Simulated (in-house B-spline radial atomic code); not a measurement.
# Ra⁴⁵⁺: ionisation energy by several methods

How far do functionals differ on the ionisation energy of Ra⁴⁵⁺? Each run solves Ra⁴⁵⁺ and then the next ion ([Kr] 4d6).

Method: non-relativistic, several functionals, spin-polarised, exact exchange averaged over the configuration; spherical all-electron atom at the radial basis limit. Code: in-house B-spline radial atomic code version 1.

**1. What is computed**

| Property | Result |
| --- | --- |
| element | radium (Z = 88) |
| charge | +45 |
| electrons | 43 |
| configuration | [Kr] 4d7 |
| nucleus | point |

The outer shells:

[Kr] 4d7
```
[Kr] core
4d [↑↓][↑↓][↑ ][↑ ][↑ ]
```

Where spins are not typed, each open shell is filled with up spins first.

**2. BHandHLYP, a global hybrid**

The run's settings:

```ini
Z = 88
electrons = 43.0
configuration = [Kr] 4d7
hamiltonian = nr
method = bhandhlyp
spin_polarised = True
exact_exchange = averaged over the configuration
```

Command:

```sh
> python run_scf.py task.json out
```

One command runs all members of the session, one after another, from task.json.

From the run's result record (rounded, not every field):

```text
{
  "status": "converged",
  "scf [iteration, energy, orbital gradient]": [
    [1, -21602.4642827, 11.1],
    [2, -21760.026627, 1.82],
    [3, -21764.9391973, 0.743],
    [4, -21765.7648622, 0.304],
    [5, -21765.9238307, 0.0552],
    [6, -21765.9295777, 0.000352],
    [7, -21765.929578, 9.2e-06],
    [8, -21765.929578, 2.6e-07]
  ],
  "energy [hartree]": {"total": -21765.929578, "kinetic": 21763.6428679, "nuclear": -48098.7064244, "coulomb": 4888.521484, "exact_exchange": -157.910521689, "xc": -161.476983783},
  "orbitals [hartree, bohr; first row names the columns]": [
    ["name", "occ", "eps", "<r>", "<r^2>", "<1/r>", "r_max", "density_at_nucleus", "spin_orbit_zeta"],
    ["1s up", 1.0, -3453.657, 0.01719, 0.00039475, 87.442, 0.011413, 214220.0, "-"],
    ["1s down", 1.0, -3453.6493, 0.017189, 0.00039474, 87.442, 0.011413, 214220.0, "-"],
    ["2s up", 1.0, -659.42824, 0.072038, 0.0060784, 20.704, 0.061806, 23983.0, "-"],
    ["2s down", 1.0, -659.17996, 0.072034, 0.006078, 20.706, 0.0618, 23989.0, "-"],
    ["2p up", 3.0, -639.17506, 0.060817, 0.0044738, 20.73, 0.047889, "-", 55.902],
    ["2p down", 3.0, -638.94637, 0.060808, 0.0044726, 20.733, 0.04788, "-", 55.926],
    ["3s up", 1.0, -219.79465, 0.17791, 0.036, 8.227, 0.16661, 5650.5, "-"],
    ["3s down", 1.0, -219.66144, 0.17775, 0.035929, 8.2347, 0.16657, 5660.6, "-"],
    ["3p up", 3.0, -210.22512, 0.16884, 0.032879, 8.1787, 0.15629, "-", 12.842],
    ["3p down", 3.0, -210.09583, 0.16869, 0.032812, 8.1845, 0.15626, "-", 12.857],
    ["3d up", 5.0, -192.68325, 0.14648, 0.024895, 8.1005, 0.12202, "-", 2.114],
    ["3d down", 5.0, -192.46553, 0.14658, 0.024928, 8.0943, 0.12216, "-", 2.1092],
    ["4s up", 1.0, -100.9507, 0.35353, 0.14017, 4.0607, 0.34806, 1815.7, "-"],
    ["4s down", 1.0, -100.42346, 0.35404, 0.14054, 4.0495, 0.34815, 1802.7, "-"],
    ["4p up", 3.0, -96.538617, 0.3497, 0.13806, 4.0047, 0.34313, "-", 4.0549],
    ["4p down", 3.0, -95.921136, 0.35031, 0.1385, 3.9924, 0.34327, "-", 4.0211],
    ["4d up", 5.0, -88.579937, 0.33785, 0.13023, 3.8948, 0.32633, "-", 0.63938],
    ["4d down", 2.0, -88.170884, 0.33809, 0.13047, 3.895, 0.32643, "-", 0.64046]
  ],
  "sum_r [bohr^k]": {"-1": 546.5762, "1": 8.549875, "2": 2.580405},
  "density_at_nucleus [bohr^-3]": 491334.0,
  "spin_density_at_nucleus [bohr^-3]": -4.0742,
  "mass_velocity [hartree]": -5142.262,
  "darwin [hartree]": 3616.68,
  "ionisation_energy [hartree]": 88.7479741
}
```

Run time: 0.4 s. Hardware: 1 thread, shared host.

The run also solves the next ion with the same method; the record keeps the difference, ionisation_energy.

**3. B97-1, a global hybrid**

Settings: those of step 2 with these lines changed.

```diff
@@ -4,3 +4,3 @@
 hamiltonian = nr
-method = bhandhlyp
+method = b97_1
 spin_polarised = True
```

Main fields:

```text
{
  "status": "converged",
  "iterations": 8,
  "energy [hartree]": {"total": -21765.2339303, "kinetic": 21762.1183537, "nuclear": -48097.4324859, "coulomb": 4889.34257434, "exact_exchange": -66.3190350506, "xc": -252.943337382},
  "orbitals [hartree, bohr; first row names the columns]": [
    ["name", "occ", "eps", "<r>"],
    ["1s up", 1.0, -3446.3664, 0.01719],
    ["1s down", 1.0, -3446.3604, 0.01719],
    ["2s up", 1.0, -656.38839, 0.072052],
    ["2s down", 1.0, -656.19039, 0.072049],
    ["2p up", 3.0, -636.41358, 0.060813],
    ["2p down", 3.0, -636.24465, 0.060806],
    ["3s up", 1.0, -218.36046, 0.17804],
    ["3s down", 1.0, -218.23865, 0.17791],
    ["3p up", 3.0, -208.9542, 0.16893],
    ["3p down", 3.0, -208.83785, 0.16881],
    ["3d up", 5.0, -191.65749, 0.14657],
    ["3d down", 5.0, -191.48855, 0.14659],
    ["4s up", 1.0, -100.2221, 0.35362],
    ["4s down", 1.0, -99.8439, 0.35404],
    ["4p up", 3.0, -95.92074, 0.34964],
    ["4p down", 3.0, -95.499801, 0.35013],
    ["4d up", 5.0, -88.189137, 0.33749],
    ["4d down", 2.0, -87.842793, 0.33784]
  ],
  "sum_r [bohr^k]": {"-1": 546.5617, "1": 8.548434, "2": 2.579114},
  "ionisation_energy [hartree]": 88.7864031
}
```

Run time: 0.49 s. Hardware: 1 thread, shared host.

**4. LC-ωPBE, a range-separated hybrid**

Settings: those of step 3 with these lines changed.

```diff
@@ -4,3 +4,3 @@
 hamiltonian = nr
-method = b97_1
+method = lc_wpbe
 spin_polarised = True
```

Main fields:

```text
{
  "status": "converged",
  "iterations": 8,
  "energy [hartree]": {"total": -21764.4332991, "kinetic": 21761.8311015, "nuclear": -48096.8778553, "coulomb": 4889.1485942, "exact_exchange": -9.34512363, "xc": -309.190015829},
  "orbitals [hartree, bohr; first row names the columns]": [
    ["name", "occ", "eps", "<r>"],
    ["1s up", 1.0, -3441.6635, 0.017189],
    ["1s down", 1.0, -3441.6616, 0.017189],
    ["2s up", 1.0, -654.39617, 0.072057],
    ["2s down", 1.0, -654.22557, 0.072054],
    ["2p up", 3.0, -634.60627, 0.060807],
    ["2p down", 3.0, -634.47739, 0.060801],
    ["3s up", 1.0, -217.50651, 0.17808],
    ["3s down", 1.0, -217.42573, 0.17798],
    ["3p up", 3.0, -208.21674, 0.16895],
    ["3p down", 3.0, -208.1367, 0.16887],
    ["3d up", 5.0, -191.08818, 0.14662],
    ["3d down", 5.0, -190.96424, 0.14661],
    ["4s up", 1.0, -99.950943, 0.35372],
    ["4s down", 1.0, -99.631727, 0.35406],
    ["4p up", 3.0, -95.71819, 0.3497],
    ["4p down", 3.0, -95.391763, 0.35006],
    ["4d up", 5.0, -88.120657, 0.33748],
    ["4d down", 2.0, -87.784441, 0.33781]
  ],
  "sum_r [bohr^k]": {"-1": 546.5554, "1": 8.549028, "2": 2.579535},
  "ionisation_energy [hartree]": 88.7673281
}
```

Run time: 0.46 s. Hardware: 1 thread, shared host.

**5. All methods side by side**

| method | rung | total energy (hartree) | ΔSCF (eV) | −ε highest (eV) | ΔSCF less tabulated (eV) |
| --- | --- | --- | --- | --- | --- |
| BHandHLYP | global hybrid | -21765.9296 | 2414.96 | 2399.25 (4d down) | +5.96 |
| B97-1 | global hybrid | -21765.2339 | 2416.00 | 2390.32 (4d down) | +7.00 |
| LC-ωPBE | range-separated hybrid | -21764.4333 | 2415.48 | 2388.74 (4d down) | +6.48 |

What this shows: The tabulated ionisation energy is 2409 ± 4 eV (tabulated theoretical; NIST Atomic Spectra Database). BHandHLYP comes nearest (+5.96 eV) and B97-1 is farthest (+7.00 eV, 0.29 %). All methods miss on the same side by much the same amount, which points to something that they share. These runs lack relativity altogether, which can outweigh the gaps between the methods, so the nearest may be so by luck. These runs leave out relativity, which matters at this nuclear charge. Open shells are averaged (over orientations, and over spins where the run is restricted), while tables refer to the lowest levels.

What each method cost (CPU seconds, one thread, shared host; runs marked * also made radial tables):

| method | CPU time | miss (eV) |
| --- | --- | --- |
| BHandHLYP | 0.4 s | +5.96 |
| LC-ωPBE | 0.46 s | +6.48 |
| B97-1 | 0.49 s | +7.00 |
